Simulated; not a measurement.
# Pb: a listed cell, distorted in several ways, part 2 of 2

Aim: see how energy, forces, stress and gap of Pb answer to random distortions, further strains and shifts, distortions that keep the symmetry, other functionals. Nothing is relaxed unless a step says so.

DFT PBE, scalar-relativistic, plane waves, PAW. The steps go on from the part before.

### Step 7. A distortion that keeps the symmetry

The change: strain xx, yy, zz, yz, xz, xy = -0.6, -0.6, -0.6, +0.0, +0.0, +0.0 %.

input.yaml reads:

```yaml
crystal:
  lattice:
    - [-1.9668115761, 1.9668115761, 1.9668115761]
    - [1.9668115761, -1.9668115761, 1.9668115761]
    - [1.9668115761, 1.9668115761, -1.9668115761]
  atoms:
    - { symbol: Pb, position: [0.0, 0.0, 0.0] }
basis:
  ecutwfc: 420
kpoints:
  mp_grid: { grid: [16, 16, 16] }
hamiltonian:
  xc: pbe
scf:
  occupations: { method: gaussian, width: 0.1 }
output:
  forces: true
  stress: true
  eigenvalues: true
```

Started as:

```bash
dft run input.yaml --threads 1 --pin off --max-ram 1331MiB --backend cpu --events-out ev --progress --plain --runs-dir out
```

The program printed, cut to the lines that bear on the results:

```text
Warning: RAYON_NUM_THREADS=1 ignored (pool sized by the plan → 1); use --threads N
[...]
Pseudopotentials: kind: paw
Pseudopotential: Pb, paw, valence charge 14, recommended cutoff 420 eV (normal), Pb.paw
Functional definition: PBE
[...]
Crystal: 1 atoms, lattice volume = 30.433 Å³
Basis set: ecut = 420 eV, 603 PW (Γ), exchange–correlation on 48×48×48 points (8 copies of the dense FFT grid, shifted against one another)
Bands: 11, of which v1, the nominal top of the filled ones, is band 7 counted from 1 (6 counted from 0)
Symmetry: 48 space group operations
Space group: Im-3m (ITA 229), of the structure as read, at distance tolerance 3.1e-5 Å
k-points: 145 of 4096
[...]
SCF iter   1: F=—  HF=-11906.365464 eV  |F-HF|=—  |Δ(HF+E_count)|=         —  Δρ=3.91e-4  dr2=2.11e-5  ethr=1.77e-3  ⟨swp⟩=5.6  Hψ=10404  notcnv=0
[...]
SCF iter   6: F=-11906.365068 eV  HF=-11906.365068 eV  |F-HF|=1.74e-8  |Δ(HF+E_count)|=   2.06e-8  Δρ=5.65e-6  dr2=1.51e-8  ethr=4.30e-10  ⟨swp⟩=3.6  Hψ=7926  notcnv=0
[...]
SCF converged after 6 iterations
Free energy (F): -11906.365068 eV
[...]
E sigma→0 (E₀):  -11906.363815 eV
Entropy (-TS):   -0.002507 eV (-2.507 meV/atom)
Fermi energy:    10.958592 eV
[...]
--- Forces (eV/Å), atoms counted from 1 ---
  atom   1  Pb     0.00000000     0.00000000     0.00000000
[...]
--- Stress (GPa, compression-positive) ---
        2.049784       0.000000      -0.000000
       -0.000000       2.049784      -0.000000
        0.000000      -0.000000       2.049784
  P = ⅓ Tr σ = 2.0498 GPa (20.498 kbar)
--- Band table (eV; the first three rows and the last of 145) ---
  k-point 0: bands = ["-6.2238", "-6.2238", "-6.2238", "-5.9863", "-5.9863", "-0.8146", "18.5270", "18.5270", "18.5270", "22.0038", "22.0038"]
[...]
```

Wall time 6.4 s (1 thread of an x86-64 CPU, shared host); peak memory 0.35 GiB.

### Step 8. Random moves and strain, cell strained

What differs from the listed cell: strain xx, yy, zz, yz, xz, xy = +1.3, +0.0, +5.1, -0.9, +1.5, +1.4 %.

input.yaml reads:

```yaml
crystal:
  lattice:
    - [-1.9491530128, 1.9337512613, 2.0341002048]
    - [2.0072758177, -1.9698206587, 2.128292407]
    - [2.0033560917, 2.0240237376, -2.0701696021]
  atoms:
    - { symbol: Pb, position: [0.0, 0.0, 0.0] }
basis:
  ecutwfc: 420
kpoints:
  mp_grid: { grid: [14, 12, 14] }
hamiltonian:
  xc: pbe
scf:
  occupations: { method: gaussian, width: 0.1 }
output:
  forces: true
  stress: true
  eigenvalues: true
```

Started as:

```bash
dft run input.yaml --threads 1 --pin off --max-ram 1331MiB --backend cpu --events-out ev --progress --plain --runs-dir out
```

The program printed, cut to the lines that bear on the results:

```text
Warning: RAYON_NUM_THREADS=1 ignored (pool sized by the plan → 1); use --threads N
[...]
[... 3 set-up lines as earlier in the session ...]
[...]
Crystal: 1 atoms, lattice volume = 33.020 Å³
Basis set: ecut = 420 eV, 643 PW (Γ), exchange–correlation on 48×48×48 points (8 copies of the dense FFT grid, shifted against one another)
Bands: 11, of which v1, the nominal top of the filled ones, is band 7 counted from 1 (6 counted from 0)
[... 1 set-up line as earlier in the session ...]
Space group: P-1 (ITA 2), of the structure as read, at distance tolerance 3.2e-5 Å
k-points: 1180 of 2352
[...]
SCF iter   1: F=—  HF=-11906.368212 eV  |F-HF|=—  |Δ(HF+E_count)|=         —  Δρ=4.81e-4  dr2=6.46e-5  ethr=1.77e-3  ⟨swp⟩=5.5  Hψ=84146  notcnv=0
[...]
SCF iter   6: F=-11906.367782 eV  HF=-11906.367783 eV  |F-HF|=3.10e-9  |Δ(HF+E_count)|=   9.02e-9  Δρ=2.89e-6  dr2=4.26e-9  ethr=3.74e-10  ⟨swp⟩=4.0  Hψ=63990  notcnv=0
[...]
SCF converged after 6 iterations
Free energy (F): -11906.367782 eV
[...]
E sigma→0 (E₀):  -11906.366197 eV
Entropy (-TS):   -0.003172 eV (-3.172 meV/atom)
Fermi energy:    9.740792 eV
[...]
--- Forces (eV/Å), atoms counted from 1 ---
  atom   1  Pb     0.00000000     0.00000000     0.00000000
[...]
--- Stress (GPa, compression-positive) ---
       -1.151893      -0.362138      -0.536150
       -0.362138      -1.538547       0.327551
       -0.536150       0.327551      -0.577408
  P = ⅓ Tr σ = -1.0893 GPa (-10.893 kbar)
--- Band table (eV; the first three rows and the last of 1180) ---
  k-point 0: bands = ["-7.3622", "-7.3166", "-7.2999", "-7.1494", "-7.1254", "-1.4562", "16.2910", "16.5393", "17.0691", "20.2058", "20.3728"]
[...]
```

Run time: 49 s. Hardware: 1 thread of an x86-64 CPU, shared host; peak memory 0.69 GiB.

### Step 9. A distortion of lower symmetry

What differs from the listed cell: strain xx, yy, zz, yz, xz, xy = -3.8, -3.8, -3.8, -6.0, +6.0, +6.0 %.

input.yaml reads:

```yaml
crystal:
  lattice:
    - [-1.6663784403, 1.6663784403, 1.6663784403]
    - [1.9039375883, -1.9039375883, 2.1414967363]
    - [1.9039375883, 2.1414967363, -1.9039375883]
  atoms:
    - { symbol: Pb, position: [0.0, 0.0, 0.0] }
basis:
  ecutwfc: 420
kpoints:
  mp_grid: { grid: [15, 15, 15] }
hamiltonian:
  xc: pbe
scf:
  occupations: { method: gaussian, width: 0.1 }
output:
  forces: true
  stress: true
  eigenvalues: true
```

Started as:

```bash
dft run input.yaml --threads 1 --pin off --max-ram 1331MiB --backend cpu --events-out ev --progress --plain --runs-dir out
```

The program printed, cut to the lines that bear on the results:

```text
Warning: RAYON_NUM_THREADS=1 ignored (pool sized by the plan → 1); use --threads N
[...]
[... 3 set-up lines as earlier in the session ...]
[...]
Crystal: 1 atoms, lattice volume = 27.271 Å³
Basis set: ecut = 420 eV, 543 PW (Γ), exchange–correlation on 40×48×48 points (8 copies of the dense FFT grid, shifted against one another)
Bands: 11, of which v1, the nominal top of the filled ones, is band 7 counted from 1 (6 counted from 0)
Symmetry: 12 space group operations
Space group: R-3m (ITA 166), of the structure as read, at distance tolerance 3.0e-5 Å
k-points: 344 of 3375
[...]
SCF iter   1: F=—  HF=-11906.054610 eV  |F-HF|=—  |Δ(HF+E_count)|=         —  Δρ=7.31e-4  dr2=1.22e-4  ethr=1.77e-3  ⟨swp⟩=5.9  Hψ=26106  notcnv=0
[...]
SCF iter   6: F=-11906.054211 eV  HF=-11906.054211 eV  |F-HF|=1.15e-9  |Δ(HF+E_count)|=   3.42e-8  Δρ=2.73e-6  dr2=1.88e-9  ethr=4.14e-10  ⟨swp⟩=4.0  Hψ=19619  notcnv=0
[...]
SCF converged after 6 iterations
Free energy (F): -11906.054211 eV
[...]
E sigma→0 (E₀):  -11906.052894 eV
Entropy (-TS):   -0.002634 eV (-2.634 meV/atom)
Fermi energy:    12.689562 eV
[...]
--- Forces (eV/Å), atoms counted from 1 ---
  atom   1  Pb     0.00000000    -0.00000000    -0.00000000
[...]
--- Stress (GPa, compression-positive) ---
       12.439542      -7.290997      -7.290997
       -7.290997      12.439542       7.290997
       -7.290997       7.290997      12.439542
  P = ⅓ Tr σ = 12.4395 GPa (124.395 kbar)
--- Band table (eV; the first three rows and the last of 344) ---
  k-point 0: bands = ["-5.2061", "-4.5792", "-4.5792", "-4.2725", "-4.2725", "0.0140", "18.8561", "18.8561", "22.4342", "23.3515", "24.4231"]
[...]
```

Run time: 13 s. Hardware: 1 thread of an x86-64 CPU, shared host; peak memory 0.4 GiB.

### Step 10. Random moves and strain, cell strained

Against the listed cell: strain xx, yy, zz, yz, xz, xy = +2.7, +2.0, +2.1, -0.3, -0.4, +0.5 %.

input.yaml reads:

```yaml
crystal:
  lattice:
    - [-2.0309327495, 2.0032769053, 2.0228161453]
    - [2.0158477436, -2.0137295078, 2.0181837419]
    - [2.0507293451, 2.0335261035, -2.0332687478]
  atoms:
    - { symbol: Pb, position: [0.0, 0.0, 0.0] }
basis:
  ecutwfc: 420
kpoints:
  mp_grid: { grid: [12, 12, 12] }
hamiltonian:
  xc: pbe
scf:
  occupations: { method: gaussian, width: 0.1 }
output:
  forces: true
  stress: true
  eigenvalues: true
```

Started as:

```bash
dft run input.yaml --threads 1 --pin off --max-ram 1331MiB --backend cpu --events-out ev --progress --plain --runs-dir out
```

The program printed, cut to the lines that bear on the results:

```text
Warning: RAYON_NUM_THREADS=1 ignored (pool sized by the plan → 1); use --threads N
[...]
[... 3 set-up lines as earlier in the session ...]
[...]
Crystal: 1 atoms, lattice volume = 33.167 Å³
Basis set: ecut = 420 eV, 639 PW (Γ), exchange–correlation on 48×48×48 points (8 copies of the dense FFT grid, shifted against one another)
Bands: 11, of which v1, the nominal top of the filled ones, is band 7 counted from 1 (6 counted from 0)
[... 2 set-up lines as earlier in the session ...]
k-points: 868 of 1728
[...]
SCF iter   1: F=—  HF=-11906.365945 eV  |F-HF|=—  |Δ(HF+E_count)|=         —  Δρ=4.94e-4  dr2=5.93e-5  ethr=1.77e-3  ⟨swp⟩=5.5  Hψ=61529  notcnv=0
[...]
SCF iter   6: F=-11906.365528 eV  HF=-11906.365528 eV  |F-HF|=1.34e-9  |Δ(HF+E_count)|=   1.21e-8  Δρ=2.10e-6  dr2=2.10e-9  ethr=3.35e-10  ⟨swp⟩=3.9  Hψ=46637  notcnv=0
[...]
SCF converged after 6 iterations
Free energy (F): -11906.365528 eV
[...]
E sigma→0 (E₀):  -11906.363089 eV
Entropy (-TS):   -0.004877 eV (-4.877 meV/atom)
Fermi energy:    9.635934 eV
[...]
--- Forces (eV/Å), atoms counted from 1 ---
  atom   1  Pb     0.00000000     0.00000000     0.00000000
[...]
--- Stress (GPa, compression-positive) ---
       -0.863467      -0.057398       0.050288
       -0.057398      -1.384255       0.014513
        0.050288       0.014513      -1.286663
  P = ⅓ Tr σ = -1.1781 GPa (-11.781 kbar)
--- Band table (eV; the first three rows and the last of 868) ---
  k-point 0: bands = ["-7.3873", "-7.3849", "-7.3705", "-7.1970", "-7.1926", "-1.4852", "16.4466", "16.6118", "16.6445", "20.2367", "20.5665"]
[...]
```

It took 36 s on 1 thread of an x86-64 CPU, shared host; peak memory 0.59 GiB.

### Step 11. Results

What follows sums up all 2 parts.

| step | case | energy (meV/atom) | pressure (GPa) | largest force (eV/Å) | gap on the mesh (eV) |
| --- | --- | --- | --- | --- | --- |
| 2 | a random distortion, cell strained | +0.0 | 2.5 | 0.00 | 0.00 |
| 3 | functional and cell changed: r2SCAN | n/a | 3.5 | 0.00 | 0.00 |
| 4 | a change within the space group | +5.0* | 3.5 | 0.00 | 0.00 |
| 5 | a random distortion, cell strained | +97.4 | 8.6 | 0.00 | 0.00 |
| 6 | a distortion of lower symmetry | -5.7* | -1.6 | 0.00 | 0.00 |
| 7 | a distortion that keeps the symmetry | -9.1* | 2.0 | 0.00 | 0.00 |
| 8 | random moves and strain, cell strained | -11.5* | -1.1 | 0.00 | 0.00 |
| 9 | a distortion of lower symmetry | +301.8* | 12.4 | 0.00 | 0.00 |
| 10 | random moves and strain, cell strained | -8.4* | -1.2 | 0.00 | 0.00 |

Energies are counted from step 2, with the smearing taken to zero; a star marks another k mesh, which can shift energies by itself, so starred rows don't rank against the others. Other atoms or functionals have another zero of energy (n/a). A gap of 0.00 means none on the mesh at this level.

With one atom in the cell, moving it shifts the whole crystal, so no force arises from that. The distorted cells of the listed formula and level show no gap on the mesh. Spin-orbit coupling is left out for Pb.
